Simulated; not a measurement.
# C2H6BFO2: single points with varied inputs

How do the results and run time of C2H6BFO2 respond when the settings are drawn wide?

Method: the settings change from run to run; program: unnamed code, Gaussian basis.

### Step 1. The relaxed structure

The structure was relaxed beforehand with PBE0-D4 in a triple-zeta def2 set.

12 atoms, charge 0, spin multiplicity 1.

Atoms are counted from 1 here; the program's logs count them from 0.

Bond lengths: B1–C2 1.609 Å, B1–O3 1.492 Å, B1–H7 1.208 Å, B1–H8 1.212 Å, C2–F4 1.304 Å, C2–O5 1.274 Å, O3–H9 0.959 Å, O5–C6 1.445 Å, C6–H10 1.085 Å, C6–H11 1.088 Å, C6–H12 1.089 Å. Angles: C2–B1–O3 91.3°, C2–B1–H7 109.8°, C2–B1–H8 109.9°, O3–B1–H7 112.8°, O3–B1–H8 115.5°, H7–B1–H8 114.9°, B1–C2–F4 120.2°, B1–C2–O5 125.5°, F4–C2–O5 112.9°, B1–O3–H9 109.1°, C2–O5–C6 121.0°, O5–C6–H10 105.0°, O5–C6–H11 110.0°, O5–C6–H12 109.6°, H10–C6–H11 110.8°, H10–C6–H12 110.9°, H11–C6–H12 110.5°.

As a file:

```
atom    x (Å)    y (Å)    z (Å)
  B1  -0.3896  -1.7850  -0.2477
  C2  -0.4336  -0.1772  -0.3016
  O3  -0.1578  -1.7642   1.2265
  F4  -1.4854   0.4656   0.1248
  O5   0.5710   0.5838  -0.4897
  C6   0.5273   1.9794  -0.1166
  H7  -1.4709  -2.2340  -0.5463
  H8   0.5352  -2.1944  -0.9149
  H9   0.7814  -1.8538   1.3981
 H10   1.5125   2.3651  -0.3592
 H11  -0.2413   2.4943  -0.6899
 H12   0.3282   2.0654   0.9504
```

### Step 2. PBE-QIDH/STO-3G

The input, in.yaml:

```yaml
crystal:
  periodic: [false, false, false]
  atoms:
    - {symbol: B, position_ang: [-0.389595, -1.785047, -0.247658]}
    - {symbol: C, position_ang: [-0.433582, -0.177227, -0.301611]}
    - {symbol: O, position_ang: [-0.157810, -1.764181, 1.226537]}
    - {symbol: F, position_ang: [-1.485433, 0.465575, 0.124805]}
    - {symbol: O, position_ang: [0.571001, 0.583817, -0.489713]}
    - {symbol: C, position_ang: [0.527307, 1.979355, -0.116602]}
    - {symbol: H, position_ang: [-1.470929, -2.234035, -0.546314]}
    - {symbol: H, position_ang: [0.535179, -2.194429, -0.914907]}
    - {symbol: H, position_ang: [0.781374, -1.853751, 1.398144]}
    - {symbol: H, position_ang: [1.512480, 2.365123, -0.359190]}
    - {symbol: H, position_ang: [-0.241285, 2.494301, -0.689891]}
    - {symbol: H, position_ang: [0.328192, 2.065399, 0.950400]}
basis:
  gaussian: {orbitals: STO-3G}
hamiltonian: {xc: {name: PBE-QIDH}}
```

On the command line:

```sh
> dft run in.yaml --threads 4 --pin off --events-out ev --progress --plain --max-ram 10444MiB
```

The log of the run:

```text
Functional definition: PBE-QIDH
  name "PBE-QIDH"
  cite "Brémond, Sancho-García, Pérez-Jiménez & Adamo, J. Chem. Phys. 141, 031101 (2014) doi:10.1063/1.4890314"
  cite "Perdew, Burke & Ernzerhof, Phys. Rev. Lett. 77, 3865 (1996) doi:10.1103/PhysRevLett.77.3865"
  parameter a = 3^(-1/3)
  parameter c = 1/3
  exchange = (1 - a)*pbe_x + a*exact_x
  correlation = (1 - c)*pbe_c + c*(mp2_os + mp2_ss)
518 factors; integrals over basis functions are off by at most 7.4e-5 eV
mean field evaluation 1: about -9502.9101 eV, gradient 3.3e1 eV
mean field evaluation 2: about -9503.0797 eV, gradient 3.3e1 eV
mean field evaluation 4: about -9506.6865 eV, gradient 3.6e0 eV
mean field evaluation 8: about -9506.7271 eV, gradient 1.1e-1 eV
mean field evaluation 16: about -9506.7272 eV, gradient 1.1e-5 eV
mean field -9506.72720321 eV, -349.3657808269 hartree, gradient 3.1e-6 eV, S^2 0.000000; 0 other end points of the search recorded, 0 dependent functions left out
6 core orbitals not correlated: weight in the atoms' cores, before any rotation towards them, 1.000 or more for the frozen orbitals, at most 0.000 for the correlated occupied ones
reference -9506.72721052 eV, -349.3657810953 hartree; 18, 18 occupied and 12, 12 virtual orbitals, 518 factors
second order -8.28021902 eV of doubles, -0.00000000 eV of singles
Total energy: -9509.48728352 eV, -349.4672119075 hartree
```

Run time: 0.65 s. Hardware: 4 threads of Arm Neoverse V2, shared host.

### Step 3. PBEsol/def2-TZVPD

Set apart from the defaults: high accuracy.

in.yaml: that of step 2 with these lines changed.

```diff
@@ -16,3 +16,4 @@
 basis:
-  gaussian: {orbitals: STO-3G}
-hamiltonian: {xc: {name: PBE-QIDH}}
+  gaussian: {orbitals: def2-TZVPD}
+hamiltonian: {xc: {name: PBEsol}}
+accuracy: high
```

Launched as before.

The log of the run:

```text
Functional definition: PBEsol
  name "PBEsol"
  cite "Perdew et al., Phys. Rev. Lett. 100, 136406 (2008) doi:10.1103/PhysRevLett.100.136406"
  cite "Perdew, Burke & Ernzerhof, Phys. Rev. Lett. 77, 3865 (1996) doi:10.1103/PhysRevLett.77.3865"
  parent pbesol
  exchange = pbesol_x
  correlation = pbesol_c
4764 factors; integrals over basis functions are off by at most 4.0e-9 eV
mean field evaluation 1: about -9605.3559 eV, gradient 7.6e1 eV
mean field evaluation 2: about -9482.7456 eV, gradient 2.0e2 eV
mean field evaluation 4: about -9616.3052 eV, gradient 2.1e1 eV
mean field evaluation 8: about -9617.0786 eV, gradient 4.8e-1 eV
mean field evaluation 16: about -9617.0740 eV, gradient 9.8e-5 eV
mean field -9617.07400040 eV, -353.4209508278 hartree, gradient 2.7e-8 eV, S^2 0.000000; 0 other end points of the search recorded, 0 dependent functions left out
reference -9617.07400622 eV, -353.4209510419 hartree; 24, 24 occupied and 261, 261 virtual orbitals, 4764 factors
Total energy: -9617.07400622 eV, -353.4209510419 hartree
```

It took 21 s on 4 threads of Arm Neoverse V2, shared host; peak memory 2.4 GiB.

### Step 4. r2SCANh/6-31G*

Set apart from the defaults: charge -1, multiplicity 2, atoms shaken by 0.15 Å, D4 dispersion, high accuracy.

The input, in.yaml:

```yaml
crystal:
  periodic: [false, false, false]
  atoms:
    - {symbol: B, position_ang: [-0.485360, -1.713423, -0.099217]}
    - {symbol: C, position_ang: [-0.282651, -0.228901, -0.392040]}
    - {symbol: O, position_ang: [-0.163396, -1.786440, 0.982441]}
    - {symbol: F, position_ang: [-1.422593, 0.337610, 0.174987]}
    - {symbol: O, position_ang: [0.842241, 0.576157, -0.581501]}
    - {symbol: C, position_ang: [0.486628, 2.161697, -0.471846]}
    - {symbol: H, position_ang: [-1.533305, -2.166319, -0.569152]}
    - {symbol: H, position_ang: [0.394191, -2.166787, -0.770743]}
    - {symbol: H, position_ang: [1.003661, -1.571316, 1.168041]}
    - {symbol: H, position_ang: [1.472739, 2.508706, -0.243880]}
    - {symbol: H, position_ang: [-0.191979, 2.286723, -0.577048]}
    - {symbol: H, position_ang: [0.283530, 2.090960, 1.290296]}
basis:
  gaussian: {orbitals: "6-31G*"}
total_charge: -1
magnetization: {spin_polarized: true, initial_magnetization: 1}
hamiltonian: {xc: {name: r2SCANh}, dispersion: d4}
accuracy: high
output: {forces: true}
```

Same command.

The log of the run:

```text
Functional definition: r2SCANh
  name "r2SCANh"
  cite "Bursch, Neugebauer, Ehlert & Grimme, J. Chem. Phys. 156, 134105 (2022) doi:10.1063/5.0086040"
  cite "Furness, Kaplan, Ning, Perdew & Sun, J. Phys. Chem. Lett. 11, 8208 (2020) doi:10.1021/acs.jpclett.0c02405"
  cite "Furness, Kaplan, Ning, Perdew & Sun, J. Phys. Chem. Lett. 11, 9248 (2020) doi:10.1021/acs.jpclett.0c03077"
  parent r2scan
  parameter a = 0.1
  parameter k0 = 0.174
  parameter k1 = 0.065
  parameter a1 = 4.9479
  exchange = (1 - a)*r2scan_x(k0 = k0, k1 = k1, a1 = a1) + a*exact_x
  correlation = r2scan_c
2385 factors; integrals over basis functions are off by at most 3.7e-9 eV
mean field evaluation 1: about -9627.6736 eV, gradient 4.4e1 eV
mean field evaluation 2: about -9593.6915 eV, gradient 8.6e1 eV
mean field evaluation 4: about -9636.1099 eV, gradient 1.4e1 eV
mean field evaluation 8: about -9637.1035 eV, gradient 1.1e0 eV
mean field evaluation 16: about -9637.2033 eV, gradient 8.4e-3 eV
mean field evaluation 32: about -9637.2033 eV, gradient 4.8e-6 eV
mean field -9637.20332051 eV, -354.1606896977 hartree, gradient 5.8e-8 eV, S^2 0.789939; 1 other end points of the search recorded, 0 dependent functions left out
the calculation of the forces begins
reference -9637.20332162 eV, -354.1606897384 hartree; 25, 24 occupied and 77, 78 virtual orbitals, 2385 factors
Total energy: -9637.27258117 eV, -354.1632349802 hartree
Atom 0 at    -0.485360    -1.713423    -0.099217 Å, force    -3.309784    -0.527106   -23.311078 eV/Å
Atom 1 at    -0.282651    -0.228901    -0.392040 Å, force     0.479774     4.495543    -1.682075 eV/Å
Atom 2 at    -0.163396    -1.786440     0.982441 Å, force    10.109694    -2.142448    26.937946 eV/Å
Atom 3 at    -1.422593     0.337610     0.174987 Å, force     0.852203     1.753888    -0.326350 eV/Å
Atom 4 at     0.842241     0.576157    -0.581501 Å, force    -4.599520     1.702012     0.332368 eV/Å
Atom 5 at     0.486628     2.161697    -0.471846 Å, force    49.937667   -14.220091    10.009851 eV/Å
Atom 6 at    -1.533305    -2.166319    -0.569152 Å, force    -0.485501     0.102637     0.597566 eV/Å
Atom 7 at     0.394191    -2.166787    -0.770743 Å, force     0.844466    -1.406411    -2.200872 eV/Å
Atom 8 at     1.003661    -1.571316     1.168041 Å, force    -5.297159    -0.908587    -0.749362 eV/Å
Atom 9 at     1.472739     2.508706    -0.243880 Å, force    -0.420404     1.105483    -0.732654 eV/Å
Atom 10 at    -0.191979     2.286723    -0.577048 Å, force   -48.091589     9.758887    -7.838974 eV/Å
Atom 11 at     0.283530     2.090960     1.290296 Å, force    -0.019845     0.286192    -1.036364 eV/Å
Dipole moment:     0.299107     0.544988     0.016549 e Å
```

It took 18 s on 4 threads of Arm Neoverse V2, shared host; peak memory 0.8 GiB.

Largest force 52.879 eV/Å, ⟨S²⟩ 0.790.

### Step 5. LC-wPBE/def2-SVPD

Set apart from the defaults: charge +1, multiplicity 2, restricted open-shell orbitals.

The input, in.yaml:

```yaml
crystal:
  periodic: [false, false, false]
  atoms:
    - {symbol: B, position_ang: [-0.389595, -1.785047, -0.247658]}
    - {symbol: C, position_ang: [-0.433582, -0.177227, -0.301611]}
    - {symbol: O, position_ang: [-0.157810, -1.764181, 1.226537]}
    - {symbol: F, position_ang: [-1.485433, 0.465575, 0.124805]}
    - {symbol: O, position_ang: [0.571001, 0.583817, -0.489713]}
    - {symbol: C, position_ang: [0.527307, 1.979355, -0.116602]}
    - {symbol: H, position_ang: [-1.470929, -2.234035, -0.546314]}
    - {symbol: H, position_ang: [0.535179, -2.194429, -0.914907]}
    - {symbol: H, position_ang: [0.781374, -1.853751, 1.398144]}
    - {symbol: H, position_ang: [1.512480, 2.365123, -0.359190]}
    - {symbol: H, position_ang: [-0.241285, 2.494301, -0.689891]}
    - {symbol: H, position_ang: [0.328192, 2.065399, 0.950400]}
basis:
  gaussian: {orbitals: def2-SVPD}
total_charge: 1
magnetization: {spin_polarized: false, initial_magnetization: 1}
hamiltonian: {xc: {name: LC-wPBE}}
```

Same command.

The log of the run:

```text
Functional definition: LC-wPBE
  name "LC-wPBE"
  cite "Vydrov & Scuseria, J. Chem. Phys. 125, 234109 (2006) doi:10.1063/1.2409292"
  cite "Heyd & Scuseria, J. Chem. Phys. 120, 7274 (2004) doi:10.1063/1.1668634"
  cite "Ernzerhof & Perdew, J. Chem. Phys. 109, 3313 (1998) doi:10.1063/1.476928"
  cite "Perdew, Burke & Ernzerhof, Phys. Rev. Lett. 77, 3865 (1996) doi:10.1103/PhysRevLett.77.3865"
  parent pbe
  parameter omega = 0.4/bohr
  exchange = pbe_x_sr(omega) + exact_x_lr(omega)
  correlation = pbe_c
1436 factors; their error is unknown
714 factors; integrals over basis functions are off by at most 3.5e-5 eV
mean field evaluation 1: about -9625.7425 eV, gradient 7.4e1 eV
mean field evaluation 2: about -9614.5544 eV, gradient 1.0e2 eV
mean field evaluation 4: about -9635.6002 eV, gradient 6.5e0 eV
mean field evaluation 8: about -9635.8166 eV, gradient 2.3e0 eV
mean field evaluation 16: about -9635.9706 eV, gradient 1.3e-1 eV
mean field evaluation 32: about -9635.8979 eV, gradient 2.7e-4 eV
mean field -9635.89788612 eV, -354.1127158689 hartree, gradient 1.0e-5 eV, S^2 0.750000; 2 other end points of the search recorded, 0 dependent functions left out
reference -9635.89788613 eV, -354.1127158692 hartree; 24, 23 occupied and 153, 154 virtual orbitals, 1436 factors
Total energy: -9635.89788613 eV, -354.1127158692 hartree
```

Wall time 12 s (4 threads of Arm Neoverse V2, shared host); peak memory 0.73 GiB.

### Step 6. RPA/6-31G*

Set apart from the defaults: unrestricted orbitals, density fitting with def2-universal-jkfit, correlated electrons set to outside_noble_gas.

in.yaml: that of step 5 with these lines changed.

```diff
@@ -16,5 +16,5 @@
 basis:
-  gaussian: {orbitals: def2-SVPD}
-total_charge: 1
-magnetization: {spin_polarized: false, initial_magnetization: 1}
-hamiltonian: {xc: {name: LC-wPBE}}
+  gaussian: {orbitals: "6-31G*", fitting: {mean_field: def2-universal-jkfit}}
+magnetization: {spin_polarized: true, initial_magnetization: 0}
+hamiltonian: {xc: {name: PBE}}
+correlation: {method: rpa, electrons: outside_noble_gas}
```

Launched as before.

The log of the run:

```text
Functional definition: PBE
  name "PBE"
  cite "Perdew, Burke & Ernzerhof, Phys. Rev. Lett. 77, 3865 (1996) doi:10.1103/PhysRevLett.77.3865"
  parent pbe
  parameter kappa = 0.804
  parameter beta = 0.06672455060314922
  exchange = pbe_x(kappa = kappa, mu = beta*pi^2/3)
  correlation = pbe_c(beta = beta)
564 factors; integrals over basis functions are off by at most 5.2e-2 eV
mean field evaluation 1: about -9638.5773 eV, gradient 4.5e1 eV
mean field evaluation 2: about -9638.5745 eV, gradient 4.5e1 eV
mean field evaluation 4: about -9642.6428 eV, gradient 3.1e1 eV
mean field evaluation 8: about -9646.9065 eV, gradient 5.7e-1 eV
mean field evaluation 16: about -9646.9079 eV, gradient 6.5e-5 eV
mean field -9646.90788149 eV, -354.5173257356 hartree, gradient 4.9e-6 eV, S^2 0.000000; 0 other end points of the search recorded, 0 dependent functions left out
6 core orbitals not correlated: weight in the atoms' cores, before any rotation towards them, 1.000 or more for the frozen orbitals, at most 0.000 for the correlated occupied ones
reference -9604.47310633 eV, -352.9578765118 hartree; 18, 18 occupied and 78, 78 virtual orbitals, 564 factors
Total energy: -9641.19479144 eV, -354.3073735490 hartree
```

It took 1.7 s on 4 threads of Arm Neoverse V2, shared host.

⟨S²⟩ 0.000.

### Step 7. wB97M-V/6-31G

This run has high accuracy, the search for lower states set to off.

in.yaml: that of step 6 with these lines changed.

```diff
@@ -16,5 +16,6 @@
 basis:
-  gaussian: {orbitals: "6-31G*", fitting: {mean_field: def2-universal-jkfit}}
-magnetization: {spin_polarized: true, initial_magnetization: 0}
-hamiltonian: {xc: {name: PBE}}
-correlation: {method: rpa, electrons: outside_noble_gas}
+  gaussian: {orbitals: 6-31G}
+hamiltonian: {xc: {name: wB97M-V}}
+accuracy: high
+scf: {lower_state_search: off}
+output: {forces: true}
```

Launched as before.

The log of the run:

```text
Functional definition: wB97M-V
  name "wB97M-V"
  cite "Mardirossian & Head-Gordon, J. Chem. Phys. 144, 214110 (2016) doi:10.1063/1.4952647"
  cite "Becke, J. Chem. Phys. 107, 8554 (1997) doi:10.1063/1.475007"
  cite "Vydrov & Van Voorhis, J. Chem. Phys. 133, 244103 (2010) doi:10.1063/1.3521275"
  # Of w^i u^j: cxij and so on, Table III.
  parameter omega = 0.3/bohr
  parameter cx = 0.15
  parameter cx01 = 1.007
  parameter cx10 = 0.259
  parameter css00 = 0.443
  parameter css04 = -1.437
  parameter css10 = -4.535
  parameter css20 = -3.390
  parameter css43 = 4.278
  parameter cos00 = 1.000
  parameter cos10 = 1.358
  parameter cos20 = 2.924
  parameter cos21 = -8.812
  parameter cos60 = -1.390
  parameter cos61 = 9.142
  parameter b = 6.0
  parameter c = 0.01
  gx(w, u) = 1 - cx + cx01*u + cx10*w
  gss(w, u) = css00 + css04*u^4 + css10*w + css20*w^2 + css43*w^4*u^3
  gos(w, u) = cos00 + cos10*w + (cos20 + cos21*u)*w^2 + (cos60 + cos61*u)*w^6
  exchange = spin_sum(e_x_unif_sr(omega)*gx(b97_w, b97_u_x)) + cx*exact_x_sr(omega) + exact_x_lr(omega)
  correlation = spin_sum(e_c_pw_mod_same_spin*gss(b97_w, b97_u_same))
      + integral(e_c_pw_mod_opposite_spin*gos(b97_w_opposite, b97_u_opposite)) + vv10(b, c)
these checks for a lower state are left out or cut short: stability, starts, cluster_reference, orbital_swaps, neighbouring_geometries, increment
1709 factors; integrals over basis functions are off by at most 4.6e-9 eV
384 factors; integrals over basis functions are off by at most 2.5e-9 eV
mean field evaluation 1: about -9646.2567 eV, gradient 4.9e1 eV
mean field evaluation 2: about -9644.7118 eV, gradient 5.9e1 eV
mean field evaluation 4: about -9651.0535 eV, gradient 3.2e0 eV
mean field evaluation 8: about -9651.2252 eV, gradient 2.3e-1 eV
mean field evaluation 16: about -9651.2254 eV, gradient 3.2e-4 eV
mean field -9651.22535280 eV, -354.6759898799 hartree, gradient 4.6e-8 eV, S^2 0.000000; 0 other end points of the search recorded, 0 dependent functions left out
the calculation of the forces begins
reference -9651.22535623 eV, -354.6759900058 hartree; 24, 24 occupied and 42, 42 virtual orbitals, 1709 factors
Total energy: -9651.22535623 eV, -354.6759900058 hartree
Atom 0 at    -0.389595    -1.785047    -0.247658 Å, force    -0.396694    -0.299190    -0.989851 eV/Å
Atom 1 at    -0.433582    -0.177227    -0.301611 Å, force     0.686901    -2.724288    -0.886004 eV/Å
Atom 2 at    -0.157810    -1.764181     1.226537 Å, force    -0.364797     0.198877     0.517997 eV/Å
Atom 3 at    -1.485433     0.465575     0.124805 Å, force    -2.217921     1.376950     0.934371 eV/Å
Atom 4 at     0.571001     0.583817    -0.489713 Å, force     1.271701     0.139973    -0.360340 eV/Å
Atom 5 at     0.527307     1.979355    -0.116602 Å, force     0.266556     1.245261     0.219855 eV/Å
Atom 6 at    -1.470929    -2.234035    -0.546314 Å, force     0.123199     0.061174     0.028260 eV/Å
Atom 7 at     0.535179    -2.194429    -0.914907 Å, force    -0.061458     0.049084     0.044741 eV/Å
Atom 8 at     0.781374    -1.853751     1.398144 Å, force     0.750058    -0.158796     0.439944 eV/Å
Atom 9 at     1.512480     2.365123    -0.359190 Å, force    -0.017889     0.018017     0.009850 eV/Å
Atom 10 at    -0.241285     2.494301    -0.689891 Å, force    -0.032303     0.050924    -0.013128 eV/Å
Atom 11 at     0.328192     2.065399     0.950400 Å, force    -0.007354     0.042014     0.054305 eV/Å
Dipole moment:     0.489634     1.311219    -0.075143 e Å
Checks for a lower state left out: stability, starts, cluster_reference, orbital_swaps, neighbouring_geometries, increment
```

Run time: 20 s. Hardware: 4 threads of Arm Neoverse V2, shared host.

Largest force 2.946 eV/Å, dipole 6.73 D.

### Step 8. revPBE0/6-31G

This run has D4 dispersion.

in.yaml: that of step 7 with these lines changed.

```diff
@@ -17,5 +17,3 @@
   gaussian: {orbitals: 6-31G}
-hamiltonian: {xc: {name: wB97M-V}}
-accuracy: high
-scf: {lower_state_search: off}
+hamiltonian: {xc: {name: revPBE0}, dispersion: d4}
 output: {forces: true}
```

Launched as before.

The log of the run:

```text
Functional definition: revPBE0
  name "revPBE0"
  cite "Zhang & Yang, Phys. Rev. Lett. 80, 890 (1998) doi:10.1103/PhysRevLett.80.890"
  cite "Adamo & Barone, J. Chem. Phys. 110, 6158 (1999) doi:10.1063/1.478522"
  cite "Perdew, Burke & Ernzerhof, Phys. Rev. Lett. 77, 3865 (1996) doi:10.1103/PhysRevLett.77.3865"
  parameter a = 0.25
  parameter kappa = 1.245
  parameter beta = 0.06672455060314922
  exchange = (1 - a)*pbe_x(kappa = kappa, mu = beta*pi^2/3) + a*exact_x
  correlation = pbe_c(beta = beta)
797 factors; integrals over basis functions are off by at most 2.5e-4 eV
mean field evaluation 1: about -9644.3371 eV, gradient 5.2e1 eV
mean field evaluation 2: about -9615.8595 eV, gradient 1.2e2 eV
mean field evaluation 4: about -9649.5763 eV, gradient 8.8e0 eV
mean field evaluation 8: about -9649.9973 eV, gradient 1.2e0 eV
mean field evaluation 16: about -9650.0012 eV, gradient 3.7e-4 eV
mean field -9650.00121478 eV, -354.6310036375 hartree, gradient 3.1e-5 eV, S^2 0.000000; 0 other end points of the search recorded, 0 dependent functions left out
the calculation of the forces begins
reference -9650.00123860 eV, -354.6310045129 hartree; 24, 24 occupied and 42, 42 virtual orbitals, 797 factors
Total energy: -9650.47220812 eV, -354.6483123235 hartree
Atom 0 at    -0.389595    -1.785047    -0.247658 Å, force    -0.388276    -0.093051    -1.027283 eV/Å
Atom 1 at    -0.433582    -0.177227    -0.301611 Å, force     0.658827    -2.875661    -0.817368 eV/Å
Atom 2 at    -0.157810    -1.764181     1.226537 Å, force    -0.328096     0.141556     0.622073 eV/Å
Atom 3 at    -1.485433     0.465575     0.124805 Å, force    -2.349785     1.367286     0.951431 eV/Å
Atom 4 at     0.571001     0.583817    -0.489713 Å, force     1.394991     0.249909    -0.400785 eV/Å
Atom 5 at     0.527307     1.979355    -0.116602 Å, force     0.303335     1.195855     0.208005 eV/Å
Atom 6 at    -1.470929    -2.234035    -0.546314 Å, force     0.058570    -0.001343     0.008498 eV/Å
Atom 7 at     0.535179    -2.194429    -0.914907 Å, force    -0.006119    -0.012732     0.008799 eV/Å
Atom 8 at     0.781374    -1.853751     1.398144 Å, force     0.701315    -0.111284     0.395644 eV/Å
Atom 9 at     1.512480     2.365123    -0.359190 Å, force    -0.002757     0.023581     0.005215 eV/Å
Atom 10 at    -0.241285     2.494301    -0.689891 Å, force    -0.036780     0.062308    -0.018481 eV/Å
Atom 11 at     0.328192     2.065399     0.950400 Å, force    -0.005225     0.053576     0.064250 eV/Å
Dipole moment:     0.494751     1.274230    -0.047356 e Å
```

Wall time 1 s (4 threads of Arm Neoverse V2, shared host).

Largest force 3.061 eV/Å, dipole 6.57 D.

(Continued in part 2 of 2.)
